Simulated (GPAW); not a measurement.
Runs of GPAW 26.7.0 on IrPt3. The structure is cubic, space group Pm-3m (No. 221). Conventional cell: a = 3.951 Å, b = 3.951 Å, c = 3.951 Å, α = 90.00°, β = 90.00°, γ = 90.00°. Pt (site symmetry 4/mmm) has 8 Pt at 2.79 Å and 4 Ir at 2.79 Å as nearest neighbours. Ir (site symmetry m-3m) is surrounded by 12 Pt at 2.79 Å. The cell comes from a database or a generator and needn't be the stable form of this composition.

```tsv
level	gap on the mesh (eV)	pressure (GPa)	relaxed volume (Å³/atom)
PBEsol+D3	none	-0.2	14.39
PBEsol+D3(BJ)+ATM	none	-0.1	14.50
PBEsol	none	0.0	(a)
PBEsol+D4	none	-0.1	14.55
PBEsol+D3(BJ)	none	-0.2	14.39
```

Alike in all rows: task relaxation of cell and atoms; potentials or basis PAW data sets generated in the run's folder for this functional, pw; no spin polarisation; cell relaxed; k mesh 6 × 6 × 6; cutoff (eV) 600; smearing fermi-dirac 0.05 eV.

Task: Estimate the missing entries.

Result: (a) 14.77.

Caveats: the real-space grid changes only in steps as the cell moves; pairwise dispersion overbinds metals, which lowers pressure and volume (some runs).

A k mesh can miss the band edges, and the runs leave out spin-orbit coupling on Ir, Pt.

A gap of «none» marks a metal or a gap under the smearing width.

Run times: 5 timed runs behind this (inputs of 4 atoms) took 76 to 80 s of wall time each (median 78 s), on one thread of AMD EPYC 9R45 (Zen 5). Of these: PBEsol cell relaxation, 76 s; PBEsol+D3(BJ) cell relaxation, 78 s; PBEsol+D3 cell relaxation, 78 s; PBEsol+D4 cell relaxation, 80 s. This isn't a like-for-like benchmark. The hosts were shared with other jobs.
